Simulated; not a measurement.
# KTaO3: response to strain

KTaO3 is deformed so: equal xy, yz and zx engineering shear strains of -1 %. What stress and forces result, by LAPW, PAW and all-electron datasets made for the crystal?

Program: an electronic-structure code. Level of theory: DFT LDA, scalar-relativistic. These are calculated values, not measurements.

### 1 Starting point

Symmetry: Pm-3m, No. 221, cubic system. The conventional cell has a = 3.988 Å, b = 3.988 Å, c = 3.988 Å, α = 90.00°, β = 90.00°, γ = 90.00°. K (site symmetry m-3m) is surrounded by 12 O at 2.82 Å. Around Ta (site symmetry m-3m) lie 6 O at 1.99 Å. O (site symmetry 4/mmm) is surrounded by 2 Ta at 1.99 Å and 4 K at 2.82 Å.

Coordinates:

```
K Ta O
1.0
     3.98830    0.00000    0.00000
     0.00000    3.98830    0.00000
     0.00000    0.00000    3.98830
K Ta O
1 1 3
Cartesian
  1.9941 1.9942 1.9942
  0.0000 0.0000 0.0000
  1.9941 0.0000 0.0000
  0.0000 1.9942 0.0000
  0.0000 0.0000 1.9942
```

Atoms are numbered in the order of the input: K1, Ta2, O3, O4, O5.

### 2 The deformed structure

Space group Pm-3m before, R-3m after.

### 3 Full-potential LAPW

input.yaml reads:

```yaml
crystal:
  lattice:
    - [3.9883, -0.0199415, -0.0199415]
    - [-0.0199415, 3.9883, -0.0199415]
    - [-0.0199415, -0.0199415, 3.9883]
  atoms:
    - { symbol: K, position: [0.5, 0.5, 0.5] }
    - { symbol: Ta, position: [0.0, 0.0, 0.0] }
    - { symbol: O, position: [0.5, 0.0, 0.0] }
    - { symbol: O, position: [0.0, 0.5, 0.0] }
    - { symbol: O, position: [0.0, 0.0, 0.5] }
kpoints:
  mp_grid: { grid: [5, 5, 5] }
  band_path:
    path:
      - [0.0, 0.0, 0.0]
      - [0.5, 0.0, 0.0]
      - [0.5, -0.5, 0.5]
      - [0.4901240068, -0.5098759932, 0.4901240068]
      - [0.4901240068, 0.4901240068, 0.4901240068]
      - [0.0, 0.0, 0.0]
      - [0.5, -0.5, 0.0]
    npoints: 5
scf:
  occupations: { method: fermi_dirac, width: 0.01 }
hamiltonian:
  xc: lda
  pseudopotentials: { kind: all_electron, lapw: { basis_error: 0.0005 } }
output:
  forces: true
  stress: true
  eigenvalues: true
```

The run is started by

```console
dft run input.yaml --threads 2 --pin off --max-ram 8192MiB --backend cpu --events-out ev --progress --plain --runs-dir out
```

Standard output (excerpt; [...] marks lines left out):

```text
LAPW: plane waves up to 11.490 Å⁻¹, error target 5.0e-4 eV per atom; small_component_spin mean_spin; O in spheres of 0.851 Å, 8 of its electrons in bands, Dirac shells []; K in spheres of 1.144 Å, 17 of its electrons in bands, Dirac shells []; Ta in spheres of 1.144 Å, 45 of its electrons [...]
Pseudopotentials: kind: all_electron
Pseudopotential: K, LAPW, valence charge 17, Koelling and Harmon's equation, gaussian nucleus
Pseudopotential: Ta, LAPW, valence charge 45, Koelling and Harmon's equation, gaussian nucleus
Pseudopotential: O, LAPW, valence charge 8, Koelling and Harmon's equation, gaussian nucleus
Functional definition: SPW92
[...]
Crystal: 5 atoms, lattice volume = 63.435 Å³
Basis set: ecut = 502.9636647908814 eV, 1611 PW (Γ), exchange–correlation at level 2
Bands: 52, of which v1, the nominal top of the filled ones, is band 43 counted from 1 (42 counted from 0)
Symmetry: 12 space group operations
Space group: R-3m (ITA 166), of the structure as read, at distance tolerance 4.0e-5 Å
k-points: 19 of 125
[...]
SCF iter   1: F=—  HF=-446784.025210 eV  |F-HF|=—  |Δ(HF+E_count)|=         —  Δρ=1.40e-1  dr2=1.41e1  ethr=1.64e-2  ⟨swp⟩=2.0  Hψ=6263  notcnv=0
[...]
the basis was enlarged: its passes take 277.1 KiB over the memory plan, 2 of 2 planned eigensolver slots
[...]
SCF iter  10: F=-446777.914085 eV  HF=-446777.914085 eV  |F-HF|=5.82e-9  |Δ(HF+E_count)|=   1.99e-6  Δρ=7.04e-6  dr2=3.56e-8  ethr=5.70e-9  ⟨swp⟩=2.0  Hψ=2926  notcnv=0
[...]
NSCF: frozen V_eff on 31 k-points
SCF converged after 10 iterations
Free energy (F): -446777.914085 eV
[...]
E sigma→0 (E₀):  -446777.914085 eV
Fermi energy:    11.369168 eV
[...]
--- Forces (eV/Å), atoms counted from 1 ---
  atom   1  K     -0.00000000    -0.00000000     0.00000000
  atom   2  Ta    -0.00000000     0.00000000     0.00000000
  atom   3  O      0.00000000     0.00000000     0.00000000
  atom   4  O      0.00000000     0.00000000     0.00000000
  atom   5  O      0.00000000     0.00000000    -0.00000000
[...]
--- Stress (GPa, compression-positive) ---
       -5.523283       0.993061       0.993061
        0.993061      -5.523283       0.993061
        0.993061       0.993061      -5.523283
  P = ⅓ Tr σ = -5.5233 GPa (-55.233 kbar)
--- Band table (eV; the first three rows and the last of 19) ---
[...]
```

Wall time 33 s (2 threads of Intel Xeon Platinum 8488C (Sapphire Rapids), shared host); peak memory 0.65 GiB.

Read from it: pressure -5.52 GPa; gap 2.03 eV, indirect from T to Γ.

### 4 PAW with frozen cores

input.yaml reads:

```yaml
crystal:
  lattice:
    - [3.9883, -0.0199415, -0.0199415]
    - [-0.0199415, 3.9883, -0.0199415]
    - [-0.0199415, -0.0199415, 3.9883]
  atoms:
    - { symbol: K, position: [0.5, 0.5, 0.5] }
    - { symbol: Ta, position: [0.0, 0.0, 0.0] }
    - { symbol: O, position: [0.5, 0.0, 0.0] }
    - { symbol: O, position: [0.0, 0.5, 0.0] }
    - { symbol: O, position: [0.0, 0.0, 0.5] }
kpoints:
  mp_grid: { grid: [5, 5, 5] }
scf:
  occupations: { method: fermi_dirac, width: 0.01 }
hamiltonian:
  xc: lda
  pseudopotentials: { kind: paw }
output:
  forces: true
  stress: true
  eigenvalues: true
  efg: { contact_densities: true }
```

The run is started by

```console
dft run input.yaml --threads 2 --pin off --max-ram 8192MiB --backend cpu --events-out ev --progress --plain --runs-dir out
```

Standard output (excerpt; [...] marks lines left out):

```text
Ta: output.efg is read without spin–orbit coupling, which moves field gradients at and beside such atoms by some per cent and up to a factor of two; PAW files take it under magnetization.noncollinear and magnetization.spin_orbit
[...]
Pseudopotentials: kind: paw
Pseudopotential: K, paw, valence charge 9, recommended cutoff 420 eV (normal)
Pseudopotential: Ta, paw, valence charge 13, recommended cutoff 420 eV (normal)
Pseudopotential: O, paw, valence charge 6, recommended cutoff 420 eV (normal)
Functional definition: SPW92
[...]
Crystal: 5 atoms, lattice volume = 63.435 Å³
Basis set: ecut = 420 eV, 1231 PW (Γ)
Bands: 25, of which v1, the nominal top of the filled ones, is band 20 counted from 1 (19 counted from 0)
Symmetry: 12 space group operations
Space group: R-3m (ITA 166), of the structure as read, at distance tolerance 4.0e-5 Å
k-points: 19 of 125
[...]
--- Stress (GPa, compression-positive) ---
       -5.623063       0.996242       0.996242
        0.996242      -5.623063       0.996242
        0.996242       0.996242      -5.623063
  P = ⅓ Tr σ = -5.6231 GPa (-56.231 kbar)
--- PAW observables at the nuclei: V_zz in 10²¹ V/m², potentials from the cell's mean, atoms counted from 1 ---
  atom   1  K  V_zz =    -0.159225   η = 0.0000   by run symmetry: allowed
            electrostatic potential = -2072.028820 V   contact ρ = 34516.722628 e/Å³
  atom   2  Ta V_zz =    +2.636033   η = 0.0000   by run symmetry: allowed
            electrostatic potential = -14487.420647 V   contact ρ = 8123736.593626 e/Å³
  atom   3  O  V_zz =    +1.823034   η = 0.0491   by run symmetry: allowed
            electrostatic potential = -626.008003 V   contact ρ = 2124.452915 e/Å³
[...]
            electrostatic potential = -626.008003 V   contact ρ = 2124.452915 e/Å³
[...]
            electrostatic potential = -626.008003 V   contact ρ = 2124.452915 e/Å³
--- Band table (eV; the first three rows and the last of 19) ---
[... band rows left out ...]
[...]
```

Run time: 3.1 s. Hardware: 2 threads of Intel Xeon Platinum 8488C (Sapphire Rapids), shared host; peak memory 0.45 GiB.

This run gives: pressure -5.62 GPa; gap on the k mesh 2.15 eV (an odd mesh misses the zone boundary); Vzz K1 -0.16 (η = 0.00), Ta2 2.64 (η = 0.00), O3 1.82 (η = 0.05) (10²¹ V/m²).

### 5 Datasets made for this crystal

input.yaml, as its differences from that of step 4:

```diff
@@ -17,3 +17,3 @@
   xc: lda
-  pseudopotentials: { kind: paw }
+  pseudopotentials: { kind: all_electron, datasets: crystal }
 output:
```

The run is started by

```console
dft run input.yaml --threads 2 --pin off --max-ram 8192MiB --backend cpu --events-out ev --progress --plain --runs-dir out
```

Standard output (excerpt; [...] marks lines left out):

```text
[...]
Ta: output.efg is read without spin–orbit coupling, which moves field gradients at and beside such atoms by some per cent and up to a factor of two; PAW files take it under magnetization.noncollinear and magnetization.spin_orbit
[...]
Pseudopotentials: kind: all_electron
Pseudopotential: K, paw, valence charge 9, recommended cutoff 540 eV (normal), Koelling and Harmon's equation, gaussian nucleus
Pseudopotential: Ta, paw, valence charge 27, recommended cutoff 540 eV (normal), Koelling and Harmon's equation, gaussian nucleus
Pseudopotential: O, paw, valence charge 6, recommended cutoff 540 eV (normal), Koelling and Harmon's equation, gaussian nucleus
Functional definition: SPW92
[...]
Crystal: 5 atoms, lattice volume = 63.435 Å³
Basis set: ecut = 540 eV, 1827 PW (Γ)
Bands: 33, of which v1, the nominal top of the filled ones, is band 27 counted from 1 (26 counted from 0)
[...]
--- Stress (GPa, compression-positive) ---
       -5.523673       0.993037       0.993037
        0.993037      -5.523673       0.993037
        0.993037       0.993037      -5.523673
  P = ⅓ Tr σ = -5.5237 GPa (-55.237 kbar)
--- PAW observables at the nuclei: V_zz in 10²¹ V/m², potentials from the cell's mean, atoms counted from 1 ---
  atom   1  K  V_zz =    -0.156193   η = 0.0000   by run symmetry: allowed
            electrostatic potential = -2068.805990 V   contact ρ = 34556.463184 e/Å³
  atom   2  Ta V_zz =    +2.507306   η = 0.0000   by run symmetry: allowed
            electrostatic potential = -14481.488325 V   contact ρ = 8119598.986724 e/Å³
  atom   3  O  V_zz =    +1.696833   η = 0.0514   by run symmetry: allowed
            electrostatic potential = -623.970104 V   contact ρ = 2124.965791 e/Å³
[...]
            electrostatic potential = -623.970104 V   contact ρ = 2124.965791 e/Å³
[...]
            electrostatic potential = -623.970104 V   contact ρ = 2124.965791 e/Å³
--- Band table (eV; the first three rows and the last of 19) ---
[...]
```

Run time: 16 s. Hardware: 2 threads of Intel Xeon Platinum 8488C (Sapphire Rapids), shared host; peak memory 0.86 GiB.

Result: pressure -5.52 GPa; gap on the k mesh 2.15 eV (an odd mesh misses the zone boundary); Vzz K1 -0.16 (η = 0.00), Ta2 2.51 (η = 0.00), O3 1.70 (η = 0.05) (10²¹ V/m²).

### 6 Side by side

Stress (GPa, compression positive):

| method | xx | yy | zz | yz | xz | xy |
| --- | --- | --- | --- | --- | --- | --- |
| LAPW | -5.52 | -5.52 | -5.52 | 0.99 | 0.99 | 0.99 |
| PAW | -5.62 | -5.62 | -5.62 | 1.00 | 1.00 | 1.00 |
| crystal datasets | -5.52 | -5.52 | -5.52 | 0.99 | 0.99 | 0.99 |

```
          method  pressure (GPa)  gap on the k mesh (eV)  Vzz K1 (10²¹ V/m²)  Vzz Ta2 (10²¹ V/m²)  Vzz O3 (10²¹ V/m²)  SCF cycles, all passes
            LAPW           -5.52                    2.15                   –                    –                   –                      10
             PAW           -5.62                    2.15               -0.16                 2.64                1.82                       7
crystal datasets           -5.52                    2.15               -0.16                 2.51                1.70                       9
```

### 7 What came out

| quantity | value |
| --- | --- |
| pressure | LAPW -5.52, PAW -5.62, crystal datasets -5.52 GPa |
| largest shear or deviatoric stress (LAPW) | 0.99 GPa |

What this shows: The largest part of the stress beyond the pressure is 0.99 GPa in size; the atoms are carried along and not relaxed. No run of the undeformed cell stands beside it, so the pressure holds what the given cell had before the change. PAW: stress within 0.10 GPa of LAPW. Crystal datasets: stress within 0.01 GPa of LAPW. Spin-orbit coupling is left out, though the cell holds Ta; in elements this heavy it can shift bands and gaps by tenths of an eV.

These are semilocal Kohn-Sham gaps, which aren't the measured quantity. Such gaps usually fall short of the measured ones.
